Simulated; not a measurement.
# Sn2Ir (Fm-3m): cell relaxations under several functionals in Python

The task is cell relaxations under several functionals, for Sn2Ir (Fm-3m).

Computed with an electronic-structure code, driven from Python. The levels of theory stand in the script.

## Step 1: The structure

It takes space group Fm-3m (No. 225, cubic). Conventional cell: a = 6.338 Å, b = 6.338 Å, c = 6.338 Å, α = 90.00°, β = 90.00°, γ = 90.00°. Around Sn (site symmetry -43m) lie 4 Ir at 2.74 Å. Ir (site symmetry m-3m) is surrounded by 8 Sn at 2.74 Å.

No structure file is read: the coordinates are typed or built in the script.

## Step 2: The script

lattice.py reads:

```python
# -*- coding: utf-8 -*-
"""How the lattice of Sn2Ir depends on the functional."""

import warnings

import dft as az
import numpy as np
from pymatgen.core import Lattice, Structure
from pymatgen.io.ase import AseAtomsAdaptor

def edges_and_angles(cell):
    cell = np.asarray(cell)
    a, b, c = np.linalg.norm(cell, axis=1)
    cosines = cell[1] @ cell[2] / (b * c), cell[0] @ cell[2] / (a * c), cell[0] @ cell[1] / (a * b)
    return (a, b, c, *np.degrees(np.arccos(cosines)))


def main():
    warnings.simplefilter("ignore", az.DeckWarning)

    pmg_structure = Structure(
        Lattice([(0.0, 3.169, 3.169), (3.169, 0.0, 3.169), (3.169, 3.169, 0.0)]),
        ["Sn", "Sn", "Ir"],
        [
            (0.25, 0.25, 0.25),
            (0.75, 0.75, 0.75),
            (0.0, 0.0, 0.0),
        ],
    )
    xtal = az.Crystal.from_ase(AseAtomsAdaptor.get_atoms(pmg_structure))

    base = (
        xtal.calculation()
        .kpoints(density=5.1)
        .occupations(az.OccupationsMethod.FERMI_DIRAC)
        .relax(cell=True)
    )

    levels = [("blyp", "d3bj"), ("pbesol", "none"), ("lda", "none")]
    print("level            a       b       c    alpha   beta  gamma  V/atom  steps")
    for name, dispersion in levels:
        seen = []
        run = base.functional(name, dispersion=dispersion).session().plan()
        result = run.execute(on_event=lambda e: seen.append(e) if e["event"] == "relax_step" else None)
        cell = result.lattice.cell_ang
        label = name if dispersion == "none" else f"{name}+{dispersion}"
        print("{:13s} {:7.4f} {:7.4f} {:7.4f} {:6.2f} {:6.2f} {:6.2f}".format(label, *edges_and_angles(cell)), f"{abs(np.linalg.det(cell)) / len(result.lattice.sites):7.3f} {len(seen):5d}")


if __name__ == "__main__":
    main()
```

## Step 3: The calls as engine input

The engine receives this input (first run):

```yaml
crystal:
  lattice:
    - [0.0, 3.169, 3.169]
    - [3.169, 0.0, 3.169]
    - [3.169, 3.169, 0.0]
  atoms:
    - { symbol: Sn, position: [0.25, 0.25, 0.25] }
    - { symbol: Sn, position: [0.75, 0.75, 0.75] }
    - { symbol: Ir, position: [0.0, 0.0, 0.0] }
kpoints:
  mp_grid:
    kspacing: 0.19607843137254904
hamiltonian:
  xc: blyp
  dispersion: d3bj
scf:
  occupations:
    method: fermi_dirac
relax:
  cell: {}
```

## Step 4: Running it

Run with:

```
$ python lattice.py
```

The log of the run:

```text
level            a       b       c    alpha   beta  gamma  V/atom  steps
blyp+d3bj      4.5234  4.5234  4.5234  60.00  60.00  60.00  21.815     5
pbesol         4.4891  4.4891  4.4891  60.00  60.00  60.00  21.323     4
lda            4.4576  4.4576  4.4576  60.00  60.00  60.00  20.878     5
```

Wall time 52 s (1 thread of Arm Neoverse V1, shared host); peak memory 0.53 GiB.

## Step 5: Inputs of later runs

The engine's inputs for the other runs:

Run 2, against run 1:

```diff
@@ -14,2 +14,2 @@
-  xc: blyp
-  dispersion: d3bj
+  xc: pbesol
+  dispersion: none
```

Run 3, against run 1:

```diff
@@ -14,2 +14,2 @@
-  xc: blyp
-  dispersion: d3bj
+  xc: lda
+  dispersion: none
```

## Step 6: The engine's runs

From the records of these 3 runs:

```tsv
run	functional	dispersion	energy (eV/atom)	final volume (Å³/atom)	pressure (GPa)	SCF cycles in all	CPU time (s)
1	blyp	d3bj	-8015.2763	21.81	-0.02	29	19
2	pbesol	none	-7899.8308	21.32	-0.01	22	15
3	lda	none	-7807.7897	20.88	0.00	28	17
```

Energies are free energies F = E - TS of the smeared occupations. Totals under unlike functionals or potentials can't be compared directly.

## Step 7: The relaxation of run 1, step by step

The steps of the relaxation:

| step | E - E(step 1) (eV/cell) | largest force component (eV/Å) | pressure (GPa) | volume (Å³) |
| --- | --- | --- | --- | --- |
| 1 | 0.0000 | 0.0000 | 3.41 | 63.65 |
| 2 | 0.0350 | 0.0000 | -4.83 | 68.65 |
| 3 | -0.0173 | 0.0000 | -0.34 | 65.63 |
| 4 | -0.0175 | 0.0000 | -0.02 | 65.44 |
| 5 | -0.0184 | 0.0000 | -0.02 | 65.44 |

Step 1 is the start. Step 5 repeats the geometry before it on a plane-wave basis chosen anew for that cell, so its energy need not be comparable with the rows above. Step 2 was tried and not accepted.

Lengths and angles in the start's conventional setting:

|  | before | after | change |
| --- | --- | --- | --- |
| a (Å) | 6.338 | 6.397 | +0.9 % |
| b (Å) | 6.338 | 6.397 | +0.9 % |
| c (Å) | 6.338 | 6.397 | +0.9 % |
| volume (Å³/atom) | 21.22 | 21.81 | +2.8 % |
| shortest distance (Å) | 2.744 | 2.770 | +0.9 % |
| space group (0.01 Å) | Fm-3m | Fm-3m | same |

Forces and stress were held to the start's 48 operations: a distortion of lower symmetry was not tested.

## Step 8: Path of the relaxation of run 3

The steps of the relaxation:

| step | E - E(step 1) (eV/cell) | largest force component (eV/Å) | pressure (GPa) | volume (Å³) |
| --- | --- | --- | --- | --- |
| 1 | 0.0000 | 0.0000 | -2.09 | 63.65 |
| 2 | 0.0186 | 0.0000 | 4.58 | 60.70 |
| 3 | -0.0072 | 0.0000 | -0.14 | 62.69 |
| 4 | -0.0072 | 0.0000 | 0.00 | 62.63 |
| 5 | -0.0067 | 0.0000 | 0.00 | 62.63 |

Step 1 is the start. Step 5 repeats the geometry before it on a plane-wave basis chosen anew for that cell, so its energy need not be comparable with the rows above. Step 2 was tried and not accepted.

Lengths and angles in the start's conventional setting:

|  | before | after | change |
| --- | --- | --- | --- |
| a (Å) | 6.338 | 6.304 | -0.5 % |
| b (Å) | 6.338 | 6.304 | -0.5 % |
| c (Å) | 6.338 | 6.304 | -0.5 % |
| volume (Å³/atom) | 21.22 | 20.88 | -1.6 % |
| shortest distance (Å) | 2.744 | 2.730 | -0.5 % |
| space group (0.01 Å) | Fm-3m | Fm-3m | same |

Forces and stress were held to the start's 48 operations: a distortion of lower symmetry was not tested.

## Step 9: Results

| quantity | value |
| --- | --- |
| runs compared | 3 |
| relaxed volume | 20.88 (lda) to 21.81 Å³/atom (blyp d3bj) |

In words: From smallest to largest: LDA (20.88 Å³ an atom, -1.6 % against the start), PBEsol (21.32 Å³ an atom, +0.5 % against the start) and BLYP+D3BJ (21.81 Å³ an atom, +2.8 % against the start). The spread is 4.5 % in volume. In run 1, the volume grew by 2.8 % over 2 moves, and the space group stayed Fm-3m. In run 3, the volume shrank by 1.6 % over 2 moves, and the space group stayed Fm-3m. What to keep in mind:
- Forces vanish by symmetry, so the ions can't move, and the end may be a saddle.
- BLYP and dispersion corrections can be off by several per cent in the lattices of metals, and by several GPa in the pressure at a fixed cell.
- Edges and angles that the script prints are those of the cell as typed, here a primitive one.
- Spin-orbit coupling, which matters for elements this heavy, is left out.
